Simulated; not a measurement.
# YRh: response to strain

YRh is deformed so: zz strain of +2 %. What stress and forces result, by LAPW, PAW and all-electron datasets made for the crystal?

Method: DFT PBEsol, scalar-relativistic.

### Step 1. Starting point

Symmetry: Pm-3m, No. 221, cubic system. The conventional cell has a = 3.407 Å, b = 3.407 Å, c = 3.407 Å, α = 90.00°, β = 90.00°, γ = 90.00°. Y (site symmetry m-3m) has 8 Rh at 2.95 Å as nearest neighbours. Rh (site symmetry m-3m) is surrounded by 8 Y at 2.95 Å.

Coordinates:

```xyz
2
Lattice="3.4070 0.0000 0.0000 0.0000 3.4070 0.0000 0.0000 0.0000 3.4070" Properties=species:S:1:pos:R:3 pbc="T T T"
Y     1.7035    1.7035    1.7035
Rh    0.0000    0.0000    0.0000
```

Atoms are numbered in the order of the input: Y1, Rh2.

### Step 2. After the deformation

Space group Pm-3m before, P4/mmm after.

### Step 3. All-electron LAPW

input.yaml

```yaml
crystal:
  lattice:
    - [3.407, 0.0, 0.0]
    - [0.0, 3.407, 0.0]
    - [0.0, 0.0, 3.47514]
  atoms:
    - { symbol: "Y", position: [0.5, 0.5, 0.5] }
    - { symbol: Rh, position: [0.0, 0.0, 0.0] }
kpoints:
  mp_grid: { grid: [11, 11, 11] }
  band_path:
    path:
      - [0.0, 0.0, 0.0]
      - [0.0, 0.5, 0.0]
      - [0.5, 0.5, 0.0]
      - [0.0, 0.0, 0.0]
      - [0.0, 0.0, 0.5]
      - [0.0, 0.5, 0.5]
      - [0.5, 0.5, 0.5]
      - [0.0, 0.0, 0.5]
      - [0.0, 0.5, 0.0]
    npoints: 5
scf:
  occupations: { method: fermi_dirac, width: 0.05 }
hamiltonian:
  xc: pbesol
  pseudopotentials: { kind: all_electron, lapw: { basis_error: 0.001 } }
output:
  forces: true
  stress: true
  eigenvalues: true
```

Command:

```console
$ dft run input.yaml --threads 1 --pin off --max-ram 3072MiB --backend cpu --events-out ev --progress --plain --runs-dir out
```

Standard output:

```text
LAPW: plane waves up to 7.344 Å⁻¹, error target 1.0e-3 eV per atom; small_component_spin mean_spin; Y in spheres of 1.435 Å, 27 of its electrons in bands, Dirac shells []; Rh in spheres of 1.536 Å, 17 of its electrons in bands, Dirac shells []
Engine: dft
Pseudopotentials: kind: all_electron
Pseudopotential: Y, LAPW, valence charge 27, Koelling and Harmon's equation, gaussian nucleus
Pseudopotential: Rh, LAPW, valence charge 17, Koelling and Harmon's equation, gaussian nucleus
Functional definition: PBEsol
  exchange = pbesol_x
  correlation = pbesol_c
Crystal: 2 atoms, lattice volume = 40.338 Å³
Basis set: ecut = 205.46442345999338 eV, 253 PW (Γ), exchange–correlation at level 2
Bands: 27, of which v1, the nominal top of the filled ones, is band 22 counted from 1 (21 counted from 0)
Symmetry: 16 space group operations
Space group: P4/mmm (ITA 123), of the structure as read, at distance tolerance 3.4e-5 Å
k-points: 126 of 1331
Non-local potential: Y, projectors of the file, none
Non-local potential: Rh, projectors of the file, none
Initial density: superposition of atomic densities (chi_scale 0.1, normalization cell, long waves kept (reshape's long-wave potential 0.00 eV rms))
Initial wavefunctions: plane waves of lowest kinetic energy (no species holds an atomic orbital)
Functional: x = pbesol(κ = 0.804, μ = 0.12345679012345678), c = pbesol(β = 0.046)
iter 1 solved again at ethr=2.96e-4 eV; its pass at ethr=1.00e-1 eV (dr2=1.30e-1 eV) is discarded
SCF iter   1: F=—  HF=-222190.957390 eV  |F-HF|=—  |Δ(HF+E_count)|=         —  Δρ=2.12e-2  dr2=1.31e-1  ethr=2.96e-4  ⟨swp⟩=2.7  Hψ=22921  notcnv=0
preconditioner: auto → Kerker (q_TF=auto, 2.768 Å⁻¹)  [metal: Δε(μ)=0.074 eV  Ē_g=11.826 eV  σ=0.050 eV  W_gap=0.34  n_scr=18 (ndim 8)  ℏωp=24.8 eV  f_vac=0.000  D(μ)=0.55/eV (n_scr^D=0)]
SCF iter   2: F=—  HF=-222191.968400 eV  |F-HF|=—  |Δ(HF+E_count)|=    1.01e0  Δρ=4.97e-2  dr2=2.10e0  ethr=2.96e-4  ⟨swp⟩=3.0  Hψ=11705  notcnv=0  recentre
SCF iter   3: F=—  HF=-222190.563645 eV  |F-HF|=—  |Δ(HF+E_count)|=    1.40e0  Δρ=1.46e-2  dr2=1.80e-1  ethr=2.96e-4  ⟨swp⟩=3.0  Hψ=11519  notcnv=0
SCF iter   4: F=—  HF=-222190.522587 eV  |F-HF|=—  |Δ(HF+E_count)|=   4.11e-2  Δρ=6.73e-3  dr2=1.67e-2  ethr=2.96e-4  ⟨swp⟩=2.0  Hψ=10283  notcnv=0
SCF iter   5: F=—  HF=-222190.511278 eV  |F-HF|=—  |Δ(HF+E_count)|=   1.13e-2  Δρ=3.07e-3  dr2=2.37e-3  ethr=3.80e-5  ⟨swp⟩=2.0  Hψ=10257  notcnv=0
SCF iter   6: F=—  HF=-222190.505853 eV  |F-HF|=—  |Δ(HF+E_count)|=         —  Δρ=3.27e-3  dr2=1.05e-2  ethr=5.38e-6  ⟨swp⟩=3.0  Hψ=10946  notcnv=0
the basis was enlarged: its passes take 836.0 KiB over the memory plan, 1 of 1 planned eigensolver slots
SCF iter   7: F=—  HF=-222190.504390 eV  |F-HF|=—  |Δ(HF+E_count)|=   1.46e-3  Δρ=2.29e-3  dr2=4.89e-3  ethr=5.38e-6  ⟨swp⟩=2.0  Hψ=10197  notcnv=0
iter 8 solved again at ethr=4.06e-7 eV; its pass at ethr=5.38e-6 eV (dr2=1.78e-4 eV) is discarded
SCF iter   8: F=—  HF=-222190.502874 eV  |F-HF|=—  |Δ(HF+E_count)|=   1.52e-3  Δρ=4.44e-4  dr2=1.78e-4  ethr=4.06e-7  ⟨swp⟩=2.0  Hψ=16841  notcnv=0
SCF iter   9: F=—  HF=-222190.502828 eV  |F-HF|=—  |Δ(HF+E_count)|=   4.66e-5  Δρ=1.01e-4  dr2=8.42e-6  ethr=4.05e-7  ⟨swp⟩=2.0  Hψ=10245  notcnv=0
SCF iter  10: F=—  HF=-222190.502822 eV  |F-HF|=—  |Δ(HF+E_count)|=   5.99e-6  Δρ=1.43e-5  dr2=1.35e-7  ethr=1.91e-8  ⟨swp⟩=2.0  Hψ=10245  notcnv=0
SCF iter  11: F=-222190.502822 eV  HF=-222190.502822 eV  |F-HF|=4.45e-8  |Δ(HF+E_count)|=   9.15e-8  Δρ=7.26e-6  dr2=3.11e-8  ethr=3.08e-10  ⟨swp⟩=2.0  Hψ=10247  notcnv=0
SCF 1 converged in 11 iterations: F = -222190.502822 eV  dr2 = 3.11e-8
NSCF: frozen V_eff on 41 k-points
SCF converged after 11 iterations
Free energy (F): -222190.502822 eV
Harris-Foulkes:  -222190.502822 eV  (|F-HF|=4.45e-8)
Internal energy: -222190.497686 eV  (E = F + TS)
E sigma→0 (E₀):  -222190.500254 eV
Entropy (-TS):   -0.005135 eV (-2.568 meV/atom)
Fermi energy:    17.058508 eV
--- Per-component energies (eV) ---
  E_band       = -3055.762103
  E_kinetic    = 230476.456142
  E_xc         = -6647.427358
  E_electrostatic = -446019.526471  (all electrons and nuclei)
  E_smearing   = -0.005135  (= −TS)
  E_closure    = 0.000000  (closes the sum)
  E_atoms      = -222175.808540  (free atoms, spherical and without spin; not in F)
  Σ components = -222190.502822   (vs F -222190.502822, Δ=0.00e0)
  Basis errors (estimates in eV, not in F): energy 2.2e-4 per atom: plane waves 1.8e-4 (9.4e-5 summed), levels above the bands 7.4e-54, relativity 1.7e-8, radial functions 3.4e-5, core shells 1.0e-6; eigenvalues (radial functions only) 1.9e-6; not estimated: angular momenta, meshes, grids; target (lapw.basis_error) 1.0e-3; muffin-tin radii Y 1.435 Å, Rh 1.536 Å
--- Forces (eV/Å), atoms counted from 1 ---
  atom   1  Y      0.00000000    -0.00000000     0.00000000
  atom   2  Rh     0.00000000     0.00000000     0.00000000
  max |Σ_I F_I| component: 2.34e-31 eV/Å
--- Stress (GPa, compression-positive) ---
       -3.870224       0.000000       0.000000
        0.000000      -3.870224       0.000000
        0.000000       0.000000      -5.959329
  P = ⅓ Tr σ = -4.5666 GPa (-45.666 kbar)
--- Band table (eV; the first three rows and the last of 126) ---
  k-point 0: bands = ["-263.0842", "-263.0842", "-263.0811", "-127.9614", "-127.9585", "-127.9551", "-127.9526", "-127.9526", "-60.8243", "-28.7617", "-28.7427", "-28.7427", "-24.9967", "-4.8556", "-4.8363", "-4.8363", "11.2158", "13.2547", "13.2936", "15.4216", "15.4216", "15.5266", "19.1654", "19.3481", "22.8951", "22.8951", "22.9225"]
  k-point 1: bands = ["-263.0842", "-263.0842", "-263.0811", "-127.9614", "-127.9585", "-127.9551", "-127.9526", "-127.9526", "-60.8242", "-28.7642", "-28.7425", "-28.7425", "-24.9930", "-4.8951", "-4.8344", "-4.8344", "11.3670", "13.3503", "13.3514", "15.4114", "15.4114", "15.5488", "19.0407", "19.3670", "22.2842", "22.2842", "22.8599"]
  k-point 2: bands = ["-263.0842", "-263.0842", "-263.0811", "-127.9614", "-127.9585", "-127.9551", "-127.9526", "-127.9526", "-60.8240", "-28.7707", "-28.7421", "-28.7421", "-24.9833", "-4.9995", "-4.8294", "-4.8294", "11.8013", "13.5131", "13.6143", "15.3868", "15.3868", "15.6096", "18.6999", "19.3286", "21.3184", "21.3184", "22.6924"]
  k-point 125: bands = ["-263.0842", "-263.0842", "-263.0811", "-127.9614", "-127.9584", "-127.9551", "-127.9526", "-127.9526", "-60.8206", "-28.7794", "-28.7671", "-28.7671", "-24.8795", "-5.2534", "-5.2528", "-5.1835", "14.5831", "14.6756", "14.6928", "15.8197", "15.9097", "16.0629", "16.7018", "16.8028", "22.2044", "23.4007", "23.5164"]
```

Wall time 34 s (1 thread of Arm Neoverse V2, shared host); peak memory 0.5 GiB.

In short: pressure -4.57 GPa; no gap.

### Step 4. PAW with frozen cores

input.yaml

```yaml
crystal:
  lattice:
    - [3.407, 0.0, 0.0]
    - [0.0, 3.407, 0.0]
    - [0.0, 0.0, 3.47514]
  atoms:
    - { symbol: "Y", position: [0.5, 0.5, 0.5] }
    - { symbol: Rh, position: [0.0, 0.0, 0.0] }
kpoints:
  mp_grid: { grid: [11, 11, 11] }
scf:
  occupations: { method: fermi_dirac, width: 0.05 }
hamiltonian:
  xc: pbesol
  pseudopotentials: { kind: paw }
output:
  forces: true
  stress: true
  eigenvalues: true
  efg: { contact_densities: true }
```

Command:

```console
$ dft run input.yaml --threads 1 --pin off --max-ram 3072MiB --backend cpu --events-out ev --progress --plain --runs-dir out
```

Standard output:

```text
Y, Rh: output.efg is read without spin–orbit coupling, which moves field gradients at and beside such atoms by some per cent and up to a factor of two; PAW files take it under magnetization.noncollinear and magnetization.spin_orbit
Engine: dft
Pseudopotentials: kind: paw
Pseudopotential: Y, paw, valence charge 11, recommended cutoff 420 eV (normal)
Pseudopotential: Rh, paw, valence charge 17, recommended cutoff 420 eV (normal)
Functional definition: PBEsol
  exchange = pbesol_x
  correlation = pbesol_c
Crystal: 2 atoms, lattice volume = 40.338 Å³
Basis set: ecut = 420 eV, 775 PW (Γ), exchange–correlation on 48×48×48 points (8 copies of the dense FFT grid, shifted against one another)
Bands: 18, of which v1, the nominal top of the filled ones, is band 14 counted from 1 (13 counted from 0)
Symmetry: 16 space group operations
Space group: P4/mmm (ITA 123), of the structure as read, at distance tolerance 3.4e-5 Å
k-points: 126 of 1331
Non-local potential: Y, projectors of the file, l = 0: 3, l = 1: 2, l = 2: 2, l = 3: 1
Non-local potential: Rh, projectors of the file, l = 0: 3, l = 1: 2, l = 2: 2, l = 3: 1
PAW form: soft (Blöchl's): semilocal exchange-correlation on the pseudo side does not see the compensation charge
PAW frozen core: Y, regenerated for the run's functional, and the local potential with it (the file was generated under x = pbe(κ = 0.804, μ = 0.2195149727645171), c = pbe(β = 0.06672455060314922))
PAW frozen core: Rh, regenerated for the run's functional, and the local potential with it (the file was generated under x = pbe(κ = 0.804, μ = 0.2195149727645171), c = pbe(β = 0.06672455060314922))
PAW one-centre angular grid: Y, 590 points (default); XC on 64 Gauss nodes
PAW one-centre angular grid: Rh, 590 points (default); XC on 64 Gauss nodes
Initial density: superposition of atomic densities (neutral atoms: chi_scale 0, normalization atom), corrected by the library's trained network
Initial wavefunctions: pseudopotential atomic-orbital guess
Functional: x = pbesol(κ = 0.804, μ = 0.12345679012345678), c = pbesol(β = 0.046)
SCF iter   1: F=—  HF=-10135.422245 eV  |F-HF|=—  |Δ(HF+E_count)|=         —  Δρ=1.15e-2  dr2=7.58e-2  ethr=1.77e-3  ⟨swp⟩=4.8  Hψ=9463  notcnv=0
preconditioner: auto → none  [metal: Δε(μ)=0.060 eV  Ē_g=11.375 eV  σ=0.050 eV  W_gap=0.28  n_scr=6 (ndim 8)  ℏωp=24.8 eV  f_vac=0.000  D(μ)=0.57/eV (n_scr^D=0)  sad-step TF]
SCF iter   2: F=—  HF=-10135.417408 eV  |F-HF|=—  |Δ(HF+E_count)|=   4.84e-3  Δρ=6.56e-3  dr2=2.84e-2  ethr=2.71e-4  ⟨swp⟩=1.0  Hψ=3281  notcnv=0
SCF iter   3: F=—  HF=-10135.413985 eV  |F-HF|=—  |Δ(HF+E_count)|=   3.42e-3  Δρ=9.21e-4  dr2=3.22e-4  ethr=1.01e-4  ⟨swp⟩=1.7  Hψ=2373  notcnv=0
SCF iter   4: F=—  HF=-10135.413964 eV  |F-HF|=—  |Δ(HF+E_count)|=   2.14e-5  Δρ=1.97e-4  dr2=8.25e-6  ethr=1.15e-6  ⟨swp⟩=2.0  Hψ=2964  notcnv=0
SCF iter   5: F=—  HF=-10135.413972 eV  |F-HF|=—  |Δ(HF+E_count)|=   8.32e-6  Δρ=2.39e-5  dr2=1.00e-7  ethr=2.95e-8  ⟨swp⟩=3.0  Hψ=4188  notcnv=0
SCF iter   6: F=-10135.413972 eV  HF=-10135.413972 eV  |F-HF|=5.89e-10  |Δ(HF+E_count)|=   1.94e-8  Δρ=3.62e-6  dr2=2.20e-9  ethr=3.57e-10  ⟨swp⟩=4.7  Hψ=7809  notcnv=0
SCF 1 converged in 6 iterations: F = -10135.413972 eV  dr2 = 2.20e-9
SCF converged after 6 iterations
Free energy (F): -10135.413972 eV
Harris-Foulkes:  -10135.413972 eV  (|F-HF|=5.89e-10)
Internal energy: -10135.408832 eV  (E = F + TS)
E sigma→0 (E₀):  -10135.411402 eV
Entropy (-TS):   -0.005140 eV (-2.570 meV/atom)
Fermi energy:    15.121223 eV
--- Per-component energies (eV) ---
  E_band       = -251.977159
  E_kinetic    = 880.853288
  E_local      = -2590.312625  (includes V_loc(G=0)·N_el)
  E_nonlocal   = 410.913803
  E_hartree    = 926.199906
  E_xc         = -392.938180
  E_vxc        = -476.920768  (∫ρ·V_xc dr)
  E_paw        = -6298.808578  (= ΣΔE_a)
  E_vpaw       = -328.912225  (= ΣTr[D̂ρ^β])
  E_aug_tail   = 0.000843  (compensation charges beyond the density's cutoff)
  E_ewald      = -3071.742260
  E_core_change = 0.424972  (= ΣΔE_core)
  E_smearing   = -0.005140  (= −TS)
  E_closure    = 0.000000  (closes the sum)
  Σ components = -10135.413972   (vs F -10135.413972, Δ=0.00e0)
--- Forces (eV/Å), atoms counted from 1 ---
  atom   1  Y      0.00000000    -0.00000000     0.00000000
  atom   2  Rh    -0.00000000     0.00000000     0.00000000
  max |Σ_I F_I| component: 1.58e-30 eV/Å
--- Stress (GPa, compression-positive) ---
       -3.870346       0.000000       0.000000
        0.000000      -3.870346       0.000000
        0.000000       0.000000      -5.960980
  P = ⅓ Tr σ = -4.5672 GPa (-45.672 kbar)
--- PAW observables at the nuclei: V_zz in 10²¹ V/m², potentials from the cell's mean, atoms counted from 1 ---
  atom   1  Y  V_zz =    -0.981720   η = 0.0000   by run symmetry: allowed
            electrostatic potential = -5721.453893 V   contact ρ = 443166.256223 e/Å³
  atom   2  Rh V_zz =    +1.754164   η = 0.0000   by run symmetry: allowed
            electrostatic potential = -7022.791669 V   contact ρ = 788683.206120 e/Å³
--- Band table (eV; the first three rows and the last of 126) ---
  k-point 0: bands = ["-62.7621", "-30.7048", "-30.6852", "-30.6852", "-26.9337", "-6.7933", "-6.7741", "-6.7741", "9.2778", "11.3181", "11.3572", "13.4845", "13.4845", "13.5896", "17.2267", "17.4093", "20.9557", "20.9557"]
  k-point 1: bands = ["-62.7620", "-30.7072", "-30.6850", "-30.6850", "-26.9300", "-6.8329", "-6.7722", "-6.7722", "9.4291", "11.4139", "11.4148", "13.4743", "13.4743", "13.6118", "17.1023", "17.4283", "20.3459", "20.3459"]
  k-point 2: bands = ["-62.7618", "-30.7138", "-30.6846", "-30.6846", "-26.9202", "-6.9374", "-6.7672", "-6.7672", "9.8637", "11.5768", "11.6776", "13.4498", "13.4498", "13.6726", "16.7623", "17.3902", "19.3811", "19.3811"]
  k-point 125: bands = ["-62.7585", "-30.7224", "-30.7096", "-30.7096", "-26.8163", "-7.1913", "-7.1907", "-7.1213", "12.6464", "12.7388", "12.7559", "13.8828", "13.9729", "14.1262", "14.7643", "14.8655", "20.2663", "21.4626"]
```

Run time: 5.1 s. Hardware: 1 thread of Arm Neoverse V2, shared host; peak memory 0.41 GiB.

In short: pressure -4.57 GPa; no gap; Vzz Y1 -0.98 (η = 0.00), Rh2 1.75 (η = 0.00) (10²¹ V/m²).

[end of part 1 of 2]
